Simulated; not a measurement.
# C3H7ClMgO: one molecule under many settings, part 2 of 2

Gaussian basis; the settings change from run to run. The steps go on from the part before.

### 6 PBE0/6-31G*

Options: atoms shaken by 0.03 Å, D4 dispersion.

Contents of in.yaml:

```yaml
crystal:
  periodic: [false, false, false]
  atoms:
    - {symbol: C, position_ang: [-0.676678, -0.458363, 1.251414]}
    - {symbol: C, position_ang: [0.429075, 0.061926, 0.342318]}
    - {symbol: C, position_ang: [1.101772, -1.059951, -0.441961]}
    - {symbol: O, position_ang: [-0.074387, 1.024739, -0.422502]}
    - {symbol: Mg, position_ang: [-0.891737, 2.216221, -1.492007]}
    - {symbol: Cl, position_ang: [-1.794691, 3.514572, -2.922279]}
    - {symbol: H, position_ang: [-0.286508, -1.241996, 2.004466]}
    - {symbol: H, position_ang: [-1.479118, -1.011741, 0.717606]}
    - {symbol: H, position_ang: [-1.175537, 0.283341, 1.865229]}
    - {symbol: H, position_ang: [1.183181, 0.462429, 1.004542]}
    - {symbol: H, position_ang: [0.323530, -1.475768, -1.038863]}
    - {symbol: H, position_ang: [1.520466, -1.783488, 0.175161]}
    - {symbol: H, position_ang: [1.857184, -0.637979, -1.054049]}
basis:
  gaussian: {orbitals: "6-31G*"}
hamiltonian: {xc: {name: PBE0}, dispersion: d4}
```

Started as:

```sh
> dft run in.yaml --threads 4 --pin off --events-out ev --progress --plain --max-ram 11315MiB
```

Output:

```text
Functional definition: PBE0
  name "PBE0"
  cite "Adamo & Barone, J. Chem. Phys. 110, 6158 (1999) doi:10.1063/1.478522"
  cite "Perdew, Burke & Ernzerhof, Phys. Rev. Lett. 77, 3865 (1996) doi:10.1103/PhysRevLett.77.3865"
  parent pbe
  parameter a = 0.25
  parameter kappa = 0.804
  parameter beta = 0.06672455060314922
  exchange = (1 - a)*pbe_x(kappa = kappa, mu = beta*pi^2/3) + a*exact_x
  correlation = pbe_c(beta = beta)
1082 factors; integrals over basis functions are off by at most 6.0e-4 eV
mean field evaluation 1: about -23218.7208 eV, gradient 6.5e1 eV
mean field evaluation 2: about -23188.9356 eV, gradient 1.3e2 eV
mean field evaluation 4: about -23227.8434 eV, gradient 6.1e0 eV
mean field evaluation 8: about -23228.2419 eV, gradient 5.7e-1 eV
mean field evaluation 16: about -23228.2424 eV, gradient 6.5e-5 eV
mean field -23228.24241149 eV, -853.6221639542 hartree, gradient 1.8e-5 eV, S^2 0.000000; 0 other end points of the search recorded, 0 dependent functions left out
reference -23228.24244861 eV, -853.6221653182 hartree; 31, 31 occupied and 81, 81 virtual orbitals, 1082 factors
Total energy: -23228.45750703 eV, -853.6300685695 hartree
```

Wall time 1.5 s (4 threads of Arm Neoverse V1, shared host).

### 7 r2SCAN/cc-pVTZ

Set apart from the defaults: multiplicity 3, restricted open-shell orbitals, D3(BJ) dispersion, relativity set to scalar.

Contents of in.yaml:

```yaml
crystal:
  periodic: [false, false, false]
  atoms:
    - {symbol: C, position_ang: [-0.673590, -0.500871, 1.293550]}
    - {symbol: C, position_ang: [0.412487, 0.060431, 0.390524]}
    - {symbol: C, position_ang: [1.064411, -1.034741, -0.437503]}
    - {symbol: O, position_ang: [-0.101767, 1.049991, -0.431165]}
    - {symbol: Mg, position_ang: [-0.876619, 2.165212, -1.537551]}
    - {symbol: Cl, position_ang: [-1.817177, 3.578246, -2.899987]}
    - {symbol: H, position_ang: [-0.272095, -1.249721, 1.981421]}
    - {symbol: H, position_ang: [-1.456201, -0.972879, 0.691402]}
    - {symbol: H, position_ang: [-1.128437, 0.298009, 1.883570]}
    - {symbol: H, position_ang: [1.189889, 0.504226, 1.034229]}
    - {symbol: H, position_ang: [0.318122, -1.517992, -1.075736]}
    - {symbol: H, position_ang: [1.517454, -1.799260, 0.199213]}
    - {symbol: H, position_ang: [1.843922, -0.614953, -1.077266]}
basis:
  gaussian: {orbitals: cc-pVTZ}
magnetization: {spin_polarized: false, initial_magnetization: 2}
hamiltonian: {xc: {name: r2SCAN}, dispersion: d3bj, pseudopotentials: {relativity: scalar}}
output: {forces: true}
```

Launched as before.

Output, shortened:

```text
Warning: the engine holds no damping parameters fitted to this dispersion correction and functional, so the run takes those fitted to r2scan beside the three-body term, which d3bj leaves out (hamiltonian.dispersion, under Limitations)
Functional definition: r2SCAN
  name "r2SCAN"
  cite "Furness, Kaplan, Ning, Perdew & Sun, J. Phys. Chem. Lett. 11, 8208 (2020) doi:10.1021/acs.jpclett.0c02405"
  cite "Furness, Kaplan, Ning, Perdew & Sun, J. Phys. Chem. Lett. 11, 9248 (2020) doi:10.1021/acs.jpclett.0c03077"
  parent r2scan
[...]
1626 factors; their error is unknown
[...]
mean field -23280.17298144 eV, -855.5305771998 hartree, gradient 1.0e-7 eV, S^2 2.000000; 9 other end points of the search recorded, 0 dependent functions left out
[...]
reference -23280.17301108 eV, -855.5305782890 hartree; 32, 30 occupied and 254, 256 virtual orbitals, 1626 factors
Total energy: -23280.25233848 eV, -855.5334935173 hartree
Relativity: scalar
[...]
Atom 2 at     1.064411    -1.034741    -0.437503 Å, force     0.555650    -0.143097    -0.374837 eV/Å
Atom 3 at    -0.101767     1.049991    -0.431165 Å, force     1.919055    -2.310417     2.608265 eV/Å
Atom 4 at    -0.876619     2.165212    -1.537551 Å, force    -0.788087     1.110113    -1.116925 eV/Å
Atom 5 at    -1.817177     3.578246    -2.899987 Å, force    -0.657996     1.020661    -0.963485 eV/Å
Atom 6 at    -0.272095    -1.249721     1.981421 Å, force     0.083099     0.053340    -0.075953 eV/Å
Atom 7 at    -1.456201    -0.972879     0.691402 Å, force     0.137119     0.099748    -0.006353 eV/Å
Atom 8 at    -1.128437     0.298009     1.883570 Å, force    -0.027518    -0.077054    -0.033059 eV/Å
Atom 9 at     1.189889     0.504226     1.034229 Å, force     0.115205     0.369541    -0.001166 eV/Å
Atom 10 at     0.318122    -1.517992    -1.075736 Å, force     0.028027     0.133197     0.101870 eV/Å
Atom 11 at     1.517454    -1.799260     0.199213 Å, force    -0.053775     0.096359     0.060040 eV/Å
Atom 12 at     1.843922    -0.614953    -1.077266 Å, force    -0.054243    -0.068724    -0.005589 eV/Å
Dipole moment:     0.555842    -0.929495     0.837210 e Å
```

It took 4 min on 4 threads of Arm Neoverse V1, shared host; peak memory 1.4 GiB.

Largest force 3.978 eV/Å, dipole 6.58 D.

### 8 SPW92/def2-TZVPD

Set apart from the defaults: density fitting with def2-universal-jkfit.

in.yaml: that of step 7 with these lines changed.

```diff
@@ -17,5 +17,3 @@
 basis:
-  gaussian: {orbitals: cc-pVTZ}
-magnetization: {spin_polarized: false, initial_magnetization: 2}
-hamiltonian: {xc: {name: r2SCAN}, dispersion: d3bj, pseudopotentials: {relativity: scalar}}
-output: {forces: true}
+  gaussian: {orbitals: def2-TZVPD, fitting: {mean_field: def2-universal-jkfit}}
+hamiltonian: {xc: {name: SPW92}}
```

The command is unchanged.

Output:

```text
Functional definition: SPW92
  name "SPW92"
  cite "Dirac, Proc. Camb. Phil. Soc. 26, 376 (1930) doi:10.1017/S0305004100016108"
  cite "Slater, Phys. Rev. 81, 385 (1951) doi:10.1103/PhysRev.81.385"
  cite "Perdew & Wang, Phys. Rev. B 45, 13244 (1992) doi:10.1103/PhysRevB.45.13244"
  exchange = slater_x
  correlation = pw_c
668 factors; integrals over basis functions are off by at most 8.8e-1 eV
mean field evaluation 1: about -23112.6480 eV, gradient 9.8e1 eV
mean field evaluation 2: about -22951.5859 eV, gradient 2.4e2 eV
mean field evaluation 4: about -23132.3878 eV, gradient 2.7e1 eV
mean field evaluation 8: about -23133.6992 eV, gradient 2.8e-1 eV
mean field evaluation 16: about -23133.7001 eV, gradient 8.1e-5 eV
mean field -23133.70013041 eV, -850.1477992075 hartree, gradient 8.1e-5 eV, S^2 0.000000; 0 other end points of the search recorded, 0 dependent functions left out
reference -23133.70019660 eV, -850.1478016400 hartree; 31, 31 occupied and 264, 264 virtual orbitals, 668 factors
Total energy: -23133.70019660 eV, -850.1478016400 hartree
```

Wall time 1.8 s (4 threads of Arm Neoverse V1, shared host); peak memory 0.45 GiB.

### 9 wB97X-V/cc-pVTZ-DK

in.yaml: that of step 8 with these lines changed.

```diff
@@ -17,3 +17,4 @@
 basis:
-  gaussian: {orbitals: def2-TZVPD, fitting: {mean_field: def2-universal-jkfit}}
-hamiltonian: {xc: {name: SPW92}}
+  gaussian: {orbitals: cc-pVTZ-DK}
+hamiltonian: {xc: {name: wB97X-V}}
+output: {forces: true}
```

The command is unchanged.

Output, shortened:

```text
Functional definition: wB97X-V
  name "wB97X-V"
  cite "Mardirossian & Head-Gordon, Phys. Chem. Chem. Phys. 16, 9904 (2014) doi:10.1039/C3CP54374A"
  cite "Becke, J. Chem. Phys. 107, 8554 (1997) doi:10.1063/1.475007"
  cite "Vydrov & Van Voorhis, J. Chem. Phys. 133, 244103 (2010) doi:10.1063/1.3521275"
[...]
      + integral(e_c_pw_opposite_spin*poly(b97_u_opposite, cos0, cos1)) + vv10(b, c)
1642 factors; their error is unknown
397 factors; integrals over basis functions are off by at most 4.0e-5 eV
[...]
mean field -23290.80977725 eV, -855.9214722362 hartree, gradient 1.2e-5 eV, S^2 0.000000; 0 other end points of the search recorded, 0 dependent functions left out
[...]
reference -23290.80977413 eV, -855.9214721214 hartree; 31, 31 occupied and 255, 255 virtual orbitals, 1642 factors
Total energy: -23290.80977413 eV, -855.9214721214 hartree
Relativity: scalar
[...]
Atom 3 at    -0.101767     1.049991    -0.431165 Å, force    -0.069689     0.123024    -0.107521 eV/Å
Atom 4 at    -0.876619     2.165212    -1.537551 Å, force    -0.057578     0.089708    -0.085291 eV/Å
Atom 5 at    -1.817177     3.578246    -2.899987 Å, force    -0.018695     0.026843    -0.026895 eV/Å
Atom 6 at    -0.272095    -1.249721     1.981421 Å, force     0.012894    -0.018206     0.014765 eV/Å
Atom 7 at    -1.456201    -0.972879     0.691402 Å, force    -0.017131    -0.006680    -0.021082 eV/Å
Atom 8 at    -1.128437     0.298009     1.883570 Å, force    -0.010614     0.020178     0.009024 eV/Å
Atom 9 at     1.189889     0.504226     1.034229 Å, force    -0.002638     0.001168    -0.003435 eV/Å
Atom 10 at     0.318122    -1.517992    -1.075736 Å, force    -0.022929    -0.004921    -0.015472 eV/Å
Atom 11 at     1.517454    -1.799260     0.199213 Å, force     0.009200    -0.016893     0.018438 eV/Å
Atom 12 at     1.843922    -0.614953    -1.077266 Å, force     0.014211     0.012441    -0.015774 eV/Å
Dipole moment:     0.162711    -0.249293     0.238807 e Å
```

Wall time 16 s (4 threads of Arm Neoverse V1, shared host); peak memory 1.3 GiB.

Largest force 0.321 eV/Å, dipole 1.83 D.

### 10 PBE0-DH/ANO-RCC-VTZP

Set apart from the defaults: charge +1, multiplicity 2.

in.yaml: that of step 9 with these lines changed.

```diff
@@ -17,4 +17,5 @@
 basis:
-  gaussian: {orbitals: cc-pVTZ-DK}
-hamiltonian: {xc: {name: wB97X-V}}
-output: {forces: true}
+  gaussian: {orbitals: ANO-RCC-VTZP}
+total_charge: 1
+magnetization: {spin_polarized: true, initial_magnetization: 1}
+hamiltonian: {xc: {name: PBE0-DH}}
```

The command is unchanged.

Output, shortened:

```text
Functional definition: PBE0-DH
  name "PBE0-DH"
  cite "Brémond & Adamo, J. Chem. Phys. 135, 024106 (2011) doi:10.1063/1.3604569"
  cite "Perdew, Burke & Ernzerhof, Phys. Rev. Lett. 77, 3865 (1996) doi:10.1103/PhysRevLett.77.3865"
[...]
1687 factors; integrals over basis functions are off by at most 7.6e-4 eV
[...]
mean field -23267.72105884 eV, -855.0729774844 hartree, gradient 2.0e-6 eV, S^2 0.758148; 4 other end points of the search recorded, 0 dependent functions left out
10 core orbitals not correlated: weight in the atoms' cores, before any rotation towards them, 1.000 or more for the frozen orbitals, at most 0.000 for the correlated occupied ones
reference -23267.72109557 eV, -855.0729788346 hartree; 21, 20 occupied and 255, 256 virtual orbitals, 1687 factors
second order -38.55818839 eV of doubles, -0.00000000 eV of singles
Total energy: -23272.54086912 eV, -855.2501022455 hartree
Relativity: scalar
```

Run time: 3.3 min. Hardware: 4 threads of Arm Neoverse V1, shared host; peak memory 2 GiB.

⟨S²⟩ 0.758.

### 11 All runs side by side

| level | charge | multiplicity | geometry | functions | energy (eV) | time |
| --- | --- | --- | --- | --- | --- | --- |
| B2PLYP/pcseg-2 | 1 | 2 | shaken | 271 | -23222.464 | 70 s |
| wB97M-V/aug-pcseg-2 | 0 | 1 | relaxed | 423 | -23242.003 | 12 s |
| HSE06/def2-TZVP | 0 | 3 | relaxed | 235 | -23226.482 | 2.4 min |
| rPW86-PBE/pcseg-2 | 0 | 1 | shaken | 271 | -23273.160 | 7.5 s |
| PBE0/6-31G* | 0 | 1 | shaken | 112 | -23228.458 | 1.5 s |
| r2SCAN/cc-pVTZ | 0 | 3 | relaxed | 286 | -23280.252 | 4 min |
| SPW92/def2-TZVPD | 0 | 1 | relaxed | 295 | -23133.700 | 1.8 s |
| wB97X-V/cc-pVTZ-DK | 0 | 1 | relaxed | 286 | -23290.810 | 16 s |
| PBE0-DH/ANO-RCC-VTZP | 1 | 2 | relaxed | 286 | -23272.541 | 3.3 min |

### 12 Summary of results

The summary covers parts 1 to 2.

| quantity | value |
| --- | --- |
| runs | 9 |
| quickest | PBE0/6-31G*, 1.5 s |
| slowest | r2SCAN/cc-pVTZ, 4 min |
| spread of total energies, same state and geometry | 157.1 eV |

**Reading.** r2SCAN/cc-pVTZ took 160 times as long as PBE0/6-31G*. The jobs differ in tasks and options as well as level. The totals spread over 157 eV; they can't be compared across methods or bases. Some of these runs are scalar-relativistic and others not, which shifts the totals of all-electron atoms past neon by several eV an atom and more; core potentials, where a basis has them, take the core out of the total altogether. At the PBE0-D4/def2-TZVP geometry and in the same state, the sound runs without point charges leave forces up to 0.32 eV/Å (wB97X-V/cc-pVTZ-DK), against 6.3 eV/Å where the atoms were moved.
